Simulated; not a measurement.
# YFe3: one candidate structure, part 3 of 3

Where does YFe3 go from the start given, structure listed in a database for this formula (R-3m, No. 166)?

DFT PBE, scalar-relativistic, plane waves, PAW.

**4. Changed: ecutwfc 25.7 Ry, preconditioner resta**

input.yaml

```yaml
crystal:
  lattice:
    - [2.5448379732, 1.4692628889, 8.0859692223]
    - [-2.5448379732, 1.4692628889, 8.0859692223]
    - [0.0, -2.9385257778, 8.0859692223]
  atoms:
    - { symbol: "Y", position: [0.8581507454, 0.8581507454, 0.8581507454], spin: -0.35 }
    - { symbol: "Y", position: [0.1418492546, 0.1418492546, 0.1418492546], spin: -0.35 }
    - { symbol: "Y", position: [0.0, 0.0, 0.0], spin: -0.26 }
    - { symbol: Fe, position: [0.9178925732, 0.4192192303, 0.4192192303], spin: 2.36 }
    - { symbol: Fe, position: [0.4192192303, 0.4192192303, 0.9178925732], spin: 2.36 }
    - { symbol: Fe, position: [0.4192192303, 0.9178925732, 0.4192192303], spin: 2.36 }
    - { symbol: Fe, position: [0.0821074268, 0.5807807697, 0.5807807697], spin: 2.36 }
    - { symbol: Fe, position: [0.5807807697, 0.5807807697, 0.0821074268], spin: 2.36 }
    - { symbol: Fe, position: [0.5807807697, 0.0821074268, 0.5807807697], spin: 2.36 }
    - { symbol: Fe, position: [0.6674212753, 0.6674212753, 0.6674212753], spin: 2.53 }
    - { symbol: Fe, position: [0.3325787247, 0.3325787247, 0.3325787247], spin: 2.53 }
    - { symbol: Fe, position: [0.5, 0.5, 0.5], spin: 2.16 }
basis:
  ecutwfc: "25.7 Ry"
kpoints:
  mp_grid: { grid: [12, 12, 12] }
hamiltonian:
  xc: pbe
scf:
  occupations: { method: gaussian, width: 0.1 }
  mixing: { preconditioner: resta }
output:
  forces: true
  eigenvalues: true
  stress: true
magnetization:
  spin_polarized: true
```

Command:

```sh
> dft run input.yaml --threads 4 --pin off --max-ram 10240MiB --backend cpu --events-out ev --progress --plain --runs-dir out
```

The program printed:

```text
Warning: basis.ecutwfc = 349.6663132609458 eV is below the records' recommended 420 eV, and the density's cutoff is lower with it unless basis.ecutrho_ratio is high enough to keep the records' density cutoff: compare with a run at a higher cutoff
Warning: RAYON_NUM_THREADS=4 ignored (pool sized by the plan → 4); use --threads N
basis.fft_grid_basis auto: the FFT boxes are laid along the combinations [[1, 0, -1], [0, 1, -1], [0, 0, 1]] of the cell's own vectors, 5.090, 5.090 and 8.603 Å long. The dense box has 32×32×54 points. Along the cell's own vectors, as sized, it would have 54×54×54, 2.85 times as many. Of the 12 symmetry operations that the crystal satisfies within crystal.symmetry.tolerance (time reversal apart; of a slab, those that keep its plane) the dense box along the cell's own vectors carries 12, and the one as laid loses 8 of those. basis.fft_grid_basis: typed keeps the cell's own vectors: state it where this run's energies or levels are differenced outside the engine with another run's, or held beside a run that keeps those vectors.
Engine: dft, x86_64-unknown-linux-gnu
Pseudopotentials: kind: paw
Pseudopotential: Y, paw, valence charge 11, recommended cutoff 420 eV (normal), Y.paw
Pseudopotential: Fe, paw, valence charge 16, recommended cutoff 420 eV (normal), Fe.paw
Functional definition: PBE
  parameter kappa = 0.804
  parameter beta = 0.06672455060314922
  exchange = pbe_x(kappa = kappa, mu = beta*pi^2/3)
  correlation = pbe_c(beta = beta)
Crystal: 12 atoms, lattice volume = 181.402 Å³
Basis set: ecut = 349.6663132609458 eV, 2707 PW (Γ), FFT grids on a1−a3, a2−a3, a3, exchange–correlation on 64×64×108 points (8 copies of the dense FFT grid, shifted against one another)
Bands: 120, of which v1, the nominal top of the filled ones, is band 89 counted from 1 (88 counted from 0)
Symmetry: 12 space group operations
Space group: R-3m (ITA 166), of the structure as read, at distance tolerance 5.7e-5 Å
Magnetic group: BNS 166.97 (UNI 1327), of the structure as read, at distance tolerance 5.7e-5 Å
k-points: 189 of 1728
Non-local potential: Y, projectors of the file, l = 0: 3, l = 1: 2, l = 2: 2, l = 3: 1
Non-local potential: Fe, projectors of the file, l = 0: 3, l = 1: 2, l = 2: 3, l = 3: 1
PAW form: soft (Blöchl's): semilocal exchange-correlation on the pseudo side does not see the compensation charge
PAW one-centre angular grid: Y, 590 points (default); XC on 64 Gauss nodes
PAW one-centre angular grid: Fe, 590 points (default); XC on 64 Gauss nodes
Initial density: superposition of atomic densities (chi_scale 0.1, normalization cell, long waves kept (reshape's long-wave potential 0.08 eV rms))
Starting moments: Σ|m| = 22.34 μB on 12 of 12 sites
Initial wavefunctions: pseudopotential atomic-orbital guess
Functional: x = pbe(κ = 0.804, μ = 0.2195149727645171), c = pbe(β = 0.06672455060314922)
SCF iter   1: F=—  HF=-51877.931486 eV  |F-HF|=—  |Δ(HF+E_count)|=         —  Δρ=1.19e-1 (↑1.19e-1 ↓4.74e-2)  dr2=4.33e1  dr2_m=3.41e0  M=14.158 μB ∫|m|=16.458 μB  β_m=0.30  ethr=3.10e-3  ⟨swp⟩=4.6  Hψ=130842  notcnv=0  defer=607
Mixer restart at iter 1: flushing history
preconditioner: resta → none: no Penn estimate of ε∞ (the spectrum reads as a metal's), so the residual is mixed unfiltered; type scf.mixing.eps_inf to filter at a value of your own  [metal: Δε(μ)=0.000 eV  Ē_g=8.916 eV  σ=0.100 eV  W_gap=0.00  ℏωp=27.4 eV]
SCF iter   2: F=—  HF=-51867.098987 eV  |F-HF|=—  |Δ(HF+E_count)|=    1.08e1  Δρ=8.17e-2 (↑8.17e-2 ↓5.54e-2)  dr2=7.43e1  dr2_m=2.51e0  M=19.667 μB ∫|m|=21.618 μB  β_m=0.21  ethr=3.10e-3  ⟨swp⟩=3.5  Hψ=97330  notcnv=0  defer=6036
SCF iter   3: F=—  HF=-51866.144626 eV  |F-HF|=—  |Δ(HF+E_count)|=   9.54e-1  Δρ=2.03e-2 (↑1.40e-2 ↓2.03e-2)  dr2=3.19e0  dr2_m=2.34e-1  M=16.613 μB ∫|m|=19.491 μB  β_m=0.19  ethr=3.10e-3  ⟨swp⟩=2.9  Hψ=73963  notcnv=0  defer=5990
SCF iter   4: F=—  HF=-51867.013342 eV  |F-HF|=—  |Δ(HF+E_count)|=   8.69e-1  Δρ=1.29e-2 (↑1.08e-2 ↓1.29e-2)  dr2=4.34e-1  dr2_m=1.76e-1  M=16.484 μB ∫|m|=19.502 μB  β_m=0.36  ethr=1.80e-3  ⟨swp⟩=2.1  Hψ=57350  notcnv=0  defer=6219
SCF iter   5: F=—  HF=-51869.525637 eV  |F-HF|=—  |Δ(HF+E_count)|=    2.51e0  Δρ=1.08e-2 (↑1.08e-2 ↓6.23e-3)  dr2=3.09e-1  dr2_m=6.83e-2  M=16.475 μB ∫|m|=20.067 μB  β_m=0.35  ethr=2.45e-4  ⟨swp⟩=2.0  Hψ=66387  notcnv=0  defer=6217
SCF iter   6: F=—  HF=-51870.409841 eV  |F-HF|=—  |Δ(HF+E_count)|=   8.84e-1  Δρ=9.76e-3 (↑9.76e-3 ↓2.93e-3)  dr2=1.40e-1  dr2_m=5.44e-2  M=16.430 μB ∫|m|=20.325 μB  β_m=0.36  ethr=1.75e-4  ⟨swp⟩=2.0  Hψ=72633  notcnv=0  defer=6209
SCF iter   7: F=—  HF=-51870.648772 eV  |F-HF|=—  |Δ(HF+E_count)|=   2.39e-1  Δρ=7.18e-3 (↑7.18e-3 ↓2.36e-3)  dr2=9.31e-2  dr2_m=3.08e-2  M=16.371 μB ∫|m|=20.377 μB  β_m=0.52  ethr=7.91e-5  ⟨swp⟩=2.0  Hψ=61245  notcnv=0  defer=6132
SCF iter   8: F=—  HF=-51870.905550 eV  |F-HF|=—  |Δ(HF+E_count)|=   2.57e-1  Δρ=5.67e-3 (↑5.67e-3 ↓3.64e-3)  dr2=1.25e-1  dr2_m=1.12e-2  M=16.333 μB ∫|m|=20.599 μB  β_m=0.39  ethr=5.26e-5  ⟨swp⟩=2.0  Hψ=73893  notcnv=0  defer=6242
SCF iter   9: F=—  HF=-51870.913197 eV  |F-HF|=—  |Δ(HF+E_count)|=   7.65e-3  Δρ=1.59e-3 (↑1.59e-3 ↓1.42e-3)  dr2=1.42e-3  dr2_m=3.42e-3  M=16.280 μB ∫|m|=20.658 μB  β_m=0.43  ethr=5.26e-5  ⟨swp⟩=2.0  Hψ=66216  notcnv=0  defer=6250
SCF iter  10: F=—  HF=-51870.913035 eV  |F-HF|=—  |Δ(HF+E_count)|=   1.63e-4  Δρ=7.04e-4 (↑7.04e-4 ↓5.80e-4)  dr2=7.67e-5  dr2_m=6.53e-4  M=16.301 μB ∫|m|=20.716 μB  β_m=0.64  ethr=8.00e-7  ⟨swp⟩=2.0  Hψ=62981  notcnv=0  defer=6221
SCF iter  11: F=—  HF=-51870.911344 eV  |F-HF|=—  |Δ(HF+E_count)|=   1.69e-3  Δρ=1.13e-3 (↑1.13e-3 ↓4.26e-4)  dr2=4.68e-3  dr2_m=2.51e-4  M=16.280 μB ∫|m|=20.747 μB  β_m=0.64  ethr=4.33e-8  ⟨swp⟩=2.5  Hψ=85166  notcnv=0  defer=6227
SCF iter  12: F=—  HF=-51870.913224 eV  |F-HF|=—  |Δ(HF+E_count)|=   1.88e-3  Δρ=5.48e-4 (↑5.48e-4 ↓2.87e-4)  dr2=1.86e-3  dr2_m=1.08e-4  M=16.322 μB ∫|m|=20.756 μB  β_m=0.44  ethr=4.33e-8  ⟨swp⟩=3.0  Hψ=93821  notcnv=0  defer=6201
SCF iter  13: F=—  HF=-51870.913240 eV  |F-HF|=—  |Δ(HF+E_count)|=   1.65e-5  Δρ=1.04e-4 (↑1.04e-4 ↓6.80e-5)  dr2=1.11e-5  dr2_m=1.07e-5  M=16.314 μB ∫|m|=20.760 μB  β_m=0.57  ethr=4.33e-8  ⟨swp⟩=2.0  Hψ=79478  notcnv=0  defer=6183
SCF iter  14: F=—  HF=-51870.913233 eV  |F-HF|=—  |Δ(HF+E_count)|=   6.75e-6  Δρ=3.75e-5 (↑3.75e-5 ↓2.23e-5)  dr2=4.95e-6  dr2_m=7.96e-7  M=16.313 μB ∫|m|=20.764 μB  β_m=0.74  ethr=6.30e-9  ⟨swp⟩=2.2  Hψ=62506  notcnv=0  defer=6180
SCF iter  15: F=—  HF=-51870.913242 eV  |F-HF|=—  |Δ(HF+E_count)|=   8.68e-6  Δρ=1.52e-5 (↑1.52e-5 ↓1.33e-5)  dr2=2.25e-6  dr2_m=1.59e-7  M=16.314 μB ∫|m|=20.763 μB  β_m=0.61  ethr=2.80e-9  ⟨swp⟩=2.0  Hψ=64226  notcnv=0  defer=6180
SCF iter  16: F=—  HF=-51870.913242 eV  |F-HF|=—  |Δ(HF+E_count)|=   3.84e-7  Δρ=1.22e-5 (↑1.22e-5 ↓6.00e-6)  dr2=2.72e-7  dr2_m=8.41e-8  M=16.314 μB ∫|m|=20.763 μB  β_m=0.67  ethr=1.27e-9  ⟨swp⟩=2.0  Hψ=56853  notcnv=0  defer=6180
SCF iter  17: F=—  HF=-51870.913242 eV  |F-HF|=—  |Δ(HF+E_count)|=   9.43e-8  Δρ=7.55e-6 (↑7.55e-6 ↓3.41e-6)  dr2=1.88e-7  dr2_m=1.42e-8  M=16.314 μB ∫|m|=20.763 μB  β_m=0.50  ethr=1.53e-10  ⟨swp⟩=2.0  Hψ=67248  notcnv=0  defer=6180
SCF iter  18: F=—  HF=-51870.913242 eV  |F-HF|=—  |Δ(HF+E_count)|=   3.05e-8  Δρ=2.95e-6 (↑2.95e-6 ↓1.26e-6)  dr2=2.74e-8  dr2_m=4.03e-9  M=16.314 μB ∫|m|=20.763 μB  β_m=0.56  ethr=1.06e-10  ⟨swp⟩=2.0  Hψ=59942  notcnv=0  defer=6180
SCF iter  19: F=—  HF=-51870.913242 eV  |F-HF|=—  |Δ(HF+E_count)|=   8.75e-9  Δρ=2.10e-6 (↑2.06e-6 ↓2.10e-6)  dr2=2.78e-8  dr2_m=1.19e-9  M=16.314 μB ∫|m|=20.763 μB  β_m=0.45  ethr=1.55e-11  ⟨swp⟩=2.0  Hψ=60691  notcnv=0  defer=6180
SCF iter  20: F=-51870.913242 eV  HF=-51870.913242 eV  |F-HF|=2.80e-8  |Δ(HF+E_count)|=   5.12e-9  Δρ=1.73e-6 (↑1.73e-6 ↓1.72e-6)  dr2=2.91e-8  dr2_m=7.02e-11  M=16.314 μB ∫|m|=20.763 μB  ethr=1.55e-11  ⟨swp⟩=7.4  Hψ=159620  notcnv=0
SCF 1 converged in 20 iterations: F = -51870.913242 eV  dr2 = 2.91e-8
SCF converged after 20 iterations
Magnetization: 16.3138 μB (96.6569 up, 80.3431 down)
Absolute magnetization: 20.7631 μB (∫|ρ↑−ρ↓|, with the PAW one-centre terms)
Spin contamination: 1.1411 ħ² per cell (⟨S²⟩ above its minimum at these occupations)
Per-site moments (μB) at R_I (Å): [(-0.29379651102464344, 1.2124325192671528), (-0.29379651102464327, 1.2124325192671535), (-0.22104308821758506, 1.2121654018758374), (2.0105087494117724, 1.0087701536849478), (2.010508749411773, 1.0087701536849476), (2.010508749411774, 1.0087701536849478), (2.0105087494117715, 1.0087701536849476), (2.010508749411773, 1.008770153684948), (2.0105087494117737, 1.0087701536849476), (2.2287354215723503, 1.0087701536849476), (2.2287354215723507, 1.0087701536849476), (1.858356137648389, 1.047077078067956)]
Free energy (F): -51870.913242 eV
Harris-Foulkes:  -51870.913242 eV  (|F-HF|=2.80e-8)
Internal energy: -51870.852616 eV  (E = F + TS)
E sigma→0 (E₀):  -51870.882929 eV
Entropy (-TS):   -0.060626 eV (-5.052 meV/atom)
Fermi energy:    15.447135 eV
--- Per-component energies (eV) ---
  E_band       = -2470.680251
  E_kinetic    = 4081.801887
  E_local      = -25124.684409  (includes V_loc(G=0)·N_el)
  E_nonlocal   = 2135.435637
  E_hartree    = 10645.772078
  E_xc         = -1582.982590
  E_vxc        = -1965.959657  (∫ρ·V_xc dr)
  E_paw        = -20791.400350  (= ΣΔE_a)
  E_vpaw       = -2888.826273  (= ΣTr[D̂ρ^β])
  E_aug_tail   = 0.016390  (compensation charges beyond the density's cutoff)
  E_ewald      = -21234.811259
  E_smearing   = -0.060626  (= −TS)
  E_closure    = 0.000000  (closes the sum)
  Σ components = -51870.913242   (vs F -51870.913242, Δ=0.00e0)
--- Forces (eV/Å), atoms counted from 1 ---
  atom   1  Y      0.00000000     0.00000000    -0.00676389
  atom   2  Y      0.00000000    -0.00000000     0.00676389
  atom   3  Y      0.00000000     0.00000000     0.00000000
  atom   4  Fe    -0.00204178    -0.00117882    -0.00262655
  atom   5  Fe     0.00000000     0.00235765    -0.00262655
  atom   6  Fe     0.00204178    -0.00117882    -0.00262655
  atom   7  Fe     0.00204178     0.00117882     0.00262655
  atom   8  Fe    -0.00000000    -0.00235765     0.00262655
  atom   9  Fe    -0.00204178     0.00117882     0.00262655
  atom  10  Fe     0.00000000    -0.00000000    -0.00699594
  atom  11  Fe     0.00000000     0.00000000     0.00699594
  atom  12  Fe    -0.00000000     0.00000000     0.00000000
  max |Σ_I F_I| component: 1.88e-18 eV/Å
--- Stress (GPa, compression-positive) ---
        0.107494       0.000000       0.000000
        0.000000       0.107494       0.000000
        0.000000       0.000000       0.115106
  P = ⅓ Tr σ = 0.1100 GPa (1.100 kbar)
--- Band table (eV; the first three rows and the last of 378) ---
  k-point 0 ↑: bands = ["-72.5608", "-72.5520", "-72.3587", "-72.3554", "-72.3260", "-72.3260", "-72.3260", "-72.3260", "-72.1454", "-38.6775", "-38.6775", "-38.6739", "-38.6370", "-38.6370", "-38.6227", "-38.5787", "-38.4330", "-38.4330", "-38.4258", "-38.4258", "-38.4146", "-38.3843", "-38.3641", "-38.3641", "-38.3313", "-38.3297", "-38.3297", "-38.2947", "-38.2947", "-38.2932", "-38.2932", "-38.2903", "-38.2903", "-38.1844", "-38.1520", "-38.1520", "-26.2392", "-25.9369", "-25.7974", "-6.4004", "-6.2786", "-6.2786", "-6.2350", "-6.2350", "-6.0041", "-5.9028", "-5.7557", "-5.7557", "8.3566", "10.3252", "10.8790", "11.3456", "11.4424", "11.8626", "11.8626", "11.9431", "11.9431", "11.9640", "12.2497", "12.2497", "12.2709", "12.4620", "12.4620", "12.5437", "12.5437", "12.5454", "13.0261", "13.0261", "13.3315", "13.4614", "13.4614", "13.5512", "13.5512", "13.6572", "13.6572", "13.7380", "13.9026", "14.0006", "14.0006", "14.1198", "14.1839", "14.1839", "14.2440", "14.2978", "14.3249", "14.3249", "14.5735", "14.5735", "14.6664", "14.6664", "14.6671", "14.6671", "15.3132", "15.3132", "15.6114", "15.6128", "16.1713", "16.3151", "16.4479", "16.4479", "16.5521", "16.5521", "16.6887", "16.7094", "16.7094", "16.9119", "16.9119", "17.7458", "17.7458", "18.0383", "20.8913", "21.0001", "21.0001", "21.5281", "22.3913", "22.3913", "22.9673", "22.9673", "23.3921", "23.4330"]
  k-point 1 ↑: bands = ["-72.5607", "-72.5521", "-72.3582", "-72.3549", "-72.3265", "-72.3264", "-72.3260", "-72.3259", "-72.1454", "-38.6777", "-38.6773", "-38.6714", "-38.6376", "-38.6367", "-38.6215", "-38.5752", "-38.4330", "-38.4306", "-38.4259", "-38.4236", "-38.4174", "-38.3839", "-38.3641", "-38.3605", "-38.3370", "-38.3297", "-38.3272", "-38.2969", "-38.2960", "-38.2954", "-38.2945", "-38.2913", "-38.2912", "-38.1846", "-38.1520", "-38.1519", "-26.2391", "-25.9348", "-25.7995", "-6.4019", "-6.2800", "-6.2786", "-6.2392", "-6.2335", "-6.0116", "-5.8975", "-5.7539", "-5.7516", "8.4234", "10.3555", "10.9228", "11.3831", "11.4372", "11.8062", "11.8675", "11.9505", "11.9647", "12.0224", "12.2382", "12.2749", "12.2994", "12.4115", "12.4500", "12.4842", "12.5837", "12.6593", "13.0244", "13.0310", "13.2956", "13.4491", "13.4585", "13.5243", "13.5588", "13.5813", "13.6795", "13.7629", "13.8451", "13.9530", "13.9548", "14.1346", "14.1357", "14.1932", "14.2590", "14.3040", "14.3199", "14.3315", "14.5191", "14.5760", "14.6246", "14.6384", "14.6975", "14.7460", "15.2219", "15.3188", "15.4952", "15.5517", "15.8861", "15.9562", "16.4087", "16.4840", "16.5257", "16.5793", "16.6886", "16.7758", "17.0472", "17.0695", "17.1035", "17.7453", "17.9770", "18.0844", "20.8195", "20.9739", "21.0786", "21.4539", "22.1188", "22.1576", "22.6507", "22.7990", "23.2723", "23.4711"]
  k-point 2 ↑: bands = ["-72.5603", "-72.5525", "-72.3568", "-72.3537", "-72.3279", "-72.3277", "-72.3260", "-72.3259", "-72.1454", "-38.6781", "-38.6765", "-38.6646", "-38.6395", "-38.6358", "-38.6187", "-38.5651", "-38.4336", "-38.4264", "-38.4239", "-38.4227", "-38.4171", "-38.3823", "-38.3641", "-38.3522", "-38.3449", "-38.3298", "-38.3288", "-38.3074", "-38.3018", "-38.3006", "-38.2971", "-38.2924", "-38.2918", "-38.1851", "-38.1519", "-38.1519", "-26.2389", "-25.9285", "-25.8056", "-6.4055", "-6.2841", "-6.2788", "-6.2503", "-6.2299", "-6.0318", "-5.8832", "-5.7493", "-5.7405", "8.6191", "10.4472", "11.0401", "11.4016", "11.4818", "11.7465", "11.8852", "11.9713", "12.0242", "12.1224", "12.2212", "12.2884", "12.3359", "12.3740", "12.4640", "12.4817", "12.6579", "12.7653", "13.0178", "13.0417", "13.2360", "13.3610", "13.4230", "13.4494", "13.4702", "13.6174", "13.6841", "13.7128", "13.7698", "13.8588", "13.9109", "14.0215", "14.0634", "14.1955", "14.2640", "14.2885", "14.3173", "14.3250", "14.4115", "14.5818", "14.6122", "14.6246", "14.7357", "14.7957", "15.0397", "15.2279", "15.2847", "15.3692", "15.4718", "15.4779", "16.3900", "16.5772", "16.5801", "16.6645", "16.8243", "16.9837", "17.2046", "17.3066", "17.3966", "17.7449", "18.1986", "18.5802", "20.5619", "20.8987", "21.1194", "21.2715", "21.6093", "21.8062", "22.1050", "22.3649", "23.2860", "23.4680"]
  k-point 188 ↓: bands = ["-70.0220", "-70.0145", "-69.9733", "-69.9733", "-69.9733", "-69.9733", "-69.9709", "-69.9429", "-69.9347", "-36.3829", "-36.2965", "-36.2642", "-36.1952", "-36.1802", "-36.1802", "-36.1489", "-36.1489", "-36.1289", "-36.1289", "-36.0827", "-36.0827", "-36.0539", "-36.0413", "-36.0413", "-36.0146", "-36.0146", "-36.0082", "-35.9759", "-35.9759", "-35.9687", "-35.9685", "-35.9552", "-35.9548", "-35.9548", "-35.9502", "-35.9502", "-26.3796", "-26.1219", "-25.9759", "-6.5973", "-6.4893", "-6.4893", "-6.4427", "-6.4427", "-6.1890", "-6.1475", "-5.9812", "-5.9812", "8.9084", "9.2928", "12.1408", "12.5437", "12.6809", "12.7880", "12.7880", "12.8723", "12.8723", "13.0766", "13.6354", "13.7043", "13.7043", "13.7970", "14.0680", "14.0680", "14.1111", "14.1111", "14.4112", "14.4112", "14.5992", "14.7120", "14.7120", "14.7261", "14.9931", "14.9931", "15.1694", "15.1694", "15.3143", "15.3143", "15.7457", "16.0214", "16.1631", "16.1631", "16.1826", "16.1826", "16.3301", "16.3301", "16.4999", "16.4999", "16.5208", "16.5228", "16.5228", "16.5304", "16.6255", "16.6585", "16.6585", "16.6756", "17.4393", "17.4393", "17.6285", "17.6285", "17.6371", "17.6387", "17.7572", "17.7572", "17.8673", "18.2350", "18.2350", "18.2961", "18.3823", "18.3823", "20.0982", "20.6564", "20.6564", "21.8459", "21.8459", "22.7713", "23.6993", "23.9401", "23.9401", "24.0778"]
```

Run time: 2 min. Hardware: 4 threads of Intel Xeon 6975P-C (Granite Rapids), shared host; peak memory 4.2 GiB.

| run | ending | energy change | pressure (GPa) | gap (eV) | abs. moment (μB) | force (eV/Å) | cycles | time |
| --- | --- | --- | --- | --- | --- | --- | --- | --- |
| step 3 | converged | 0 | 0.0 | 0.00 | 20.71 | 0.01 | - | 11 min |
| variant | converged | +22.8 meV/atom | 0.1 | 0.00 | 20.76 | 0.01 | 20 | 2 min |

Changing the cutoff and mixing moves the energy by +22.8 meV/atom, and the absolute moment goes from 20.71 to 20.76 μB. The lower cutoff gives the higher energy: the smaller basis describes the state less well. The log warns that the cutoff is under what these potentials recommend, so the shift is basis error. The variant is not converged in its settings.

**5. Results**

The summary covers parts 1 to 3. Changes of volume or cell count from the first structure of part 1.

Formation energies count from the elements, computed with the same settings in runs not shown here.

| quantity | value |
| --- | --- |
| cell (conventional) | a = 5.090 Å, b = 5.090 Å, c = 24.258 Å, α = 90.00°, β = 90.00°, γ = 120.00° |
| space group | R-3m (No. 166) |
| volume | 15.12 Å³/atom |
| gap on the mesh | none (metal) |
| formation energy from the elements | -0.065 eV/atom |
| largest moment | 2.23 μB |

The space group stayed R-3m, and from the first guess the volume went from 15.50 to 15.12 Å³/atom. With -0.07 eV/atom it lies under the elements, which doesn't yet make it stable against other compounds of them.
